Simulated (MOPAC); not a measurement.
# CHBr2Cl (SMILES ClC(Br)Br): MNDO

Wanted: a geometry optimisation of CHBr2Cl. 

The calculation is run with MOPAC 23.2.5.

5 further runs of the same task are left out: 5 set aside as unsound or not needed.

**The experiment to reproduce.**

Active Thermochemical Tables quotes, for the gas at 298.15 K: heat of formation -0.7 kcal/mol.

The results are compared with them further down.

### 1 The molecule

CHBr2Cl has 5 atoms, charge 0, and is taken as a singlet. As SMILES, `ClC(Br)Br`. All atoms were displaced at random from a relaxed shape. The run starts from this shape.

Bond lengths: Cl1–C2 1.773 Å, C2–Br3 1.963 Å, C2–Br4 1.947 Å, C2–H5 1.083 Å. Angles: Cl1–C2–Br3 111.1°, Cl1–C2–Br4 111.7°, Br3–C2–Br4 109.9°, Cl1–C2–H5 108.0°, Br3–C2–H5 108.1°, Br4–C2–H5 108.0°.

### 2 A geometry optimisation at MNDO

File job.mop:

```
BONDS SINGLET GNORM=0.01 DISP CYCLES=300 GRADIENTS MNDO AUX(PRECISION=6) T=10M THREADS=1
job CHBr2Cl

Cl    -0.670881     0.364534     1.604433
C      0.057800     0.121157     0.006203
Br     1.212237    -1.466196    -0.009073
Br    -1.295014    -0.031132    -1.385466
H      0.671459     0.984866    -0.217766
```

Command:

```bash
mopac job.mop
```

job.out:

```text
MOPAC v23.2.5
MNDO CALCULATION RESULTS
[...]
 *  GNORM      - EXIT WHEN GRADIENT NORM DROPS BELOW 0.010
[...]
           Empirical Formula: C H Cl Br2  =     5 atoms
      MOLECULAR POINT GROUP   :   Cs
[...]
 CYCLE:     1 TIME:   0.000 TIME LEFT: 10.00M  GRAD.:    90.669 HEAT: -2.331918
[...]
 CYCLE:    26 TIME:   0.000 TIME LEFT: 10.00M  GRAD.:     0.021 HEAT: -7.219201
[...]
     SCF FIELD WAS ACHIEVED
[...]
                              SUM =         -7.21920 KCAL/MOL = FINAL HEAT OF FORMATION
          TOTAL ENERGY            =      -1192.44617 EV
          ELECTRONIC ENERGY       =      -2597.84082 EV
          CORE-CORE REPULSION     =       1405.39465 EV
          COSMO AREA              =        124.08 SQUARE ANGSTROMS
          COSMO VOLUME            =        115.46 CUBIC ANGSTROMS
          GRADIENT NORM           =          0.02062          =       0.00922 PER ATOM
          IONIZATION POTENTIAL    =         12.027425 EV
          HOMO LUMO ENERGIES (EV) =        -12.027 -0.694
          NO. OF FILLED LEVELS    =         13
          MOLECULAR WEIGHT        =        208.2799         POINT GROUP:  Cs
[...]
                             CARTESIAN COORDINATES
   1   Cl       -0.667361650     0.343480661     1.574974709
   2    C        0.067995611     0.094295510    -0.023705707
   3   Br        1.155998183    -1.422410402    -0.019790373
   4   Br       -1.247721021    -0.049263532    -1.339864295
   5    H        0.695042138     0.974039696    -0.250408919
           Empirical Formula: C H Cl Br2  =     5 atoms
      MOLECULAR POINT GROUP   :   Cs
[...]
              NET ATOMIC CHARGES AND DIPOLE CONTRIBUTIONS
  ATOM NO.   TYPE          CHARGE      No. of ELECS.   s-Pop       p-Pop
    1         Cl          -0.111910        7.1119     1.98508     5.12683
    2          C           0.091043        3.9090     1.27453     2.63443
    3         Br          -0.031972        7.0320     1.98849     5.04348
    4         Br          -0.031937        7.0319     1.98849     5.04344
    5          H           0.084777        0.9152     0.91522
 DIPOLE           X         Y         Z       TOTAL
 POINT-CHG.     0.685     0.479    -0.750     1.124
 HYBRID         0.035     0.170     0.113     0.207
 SUM            0.721     0.649    -0.637     1.161
[...]
 * JOB ENDED NORMALLY *
[...]
```

It took 0.04 s on 1 thread of Intel Xeon 6975P-C (Granite Rapids), shared host.

Steps, from the record of the run:

```
step  energy from the first frame kept (eV)  largest force (eV/Å)
   0                                 0.0000                2.3332
   2                                -0.2024                0.3963
   4                                -0.2082                0.4378
   6                                -0.2115                0.0724
   8                                -0.2119                0.0113
  10                                -0.2119                0.0060
  12                                -0.2119                0.0031
  14                                -0.2119                0.0015
  16                                -0.2119                0.0006
  18                                -0.2119                0.0006
  20                                -0.2119                0.0006
  22                                -0.2119                0.0007
  24                                -0.2119                0.0006
  25                                -0.2119                0.0006
```

After the run. Bond lengths: Cl1–C2 1.777 Å, C2–Br3 1.867 Å, C2–Br4 1.867 Å, C2–H5 1.104 Å. Angles: Cl1–C2–Br3 110.7°, Cl1–C2–Br4 110.7°, Br3–C2–Br4 110.5°, Cl1–C2–H5 107.9°, Br3–C2–H5 108.5°, Br4–C2–H5 108.5°.

### 3 Outcome

Level: MNDO.

```
               quantity          value
total energy at the end   -43.82159 Eh
          dipole moment         1.16 D
            HOMO energy      -12.03 eV
            LUMO energy       -0.69 eV
          HOMO–LUMO gap       11.33 eV
      heat of formation  -7.2 kcal/mol
```

In words: At the final geometry: Bond lengths: Cl1–C2 1.777 Å, C2–Br3 1.867 Å, C2–Br4 1.867 Å, C2–H5 1.104 Å. Angles: Cl1–C2–Br3 110.7°, Cl1–C2–Br4 110.7°, Br3–C2–Br4 110.5°, Cl1–C2–H5 107.9°, Br3–C2–H5 108.5°, Br4–C2–H5 108.5°. The optimisation took 25 steps and changed the energy by -0.212 eV. The measured heat of formation at 298 K is -0.7 kcal/mol (Active Thermochemical Tables); the method is off by -6.5 kcal/mol.
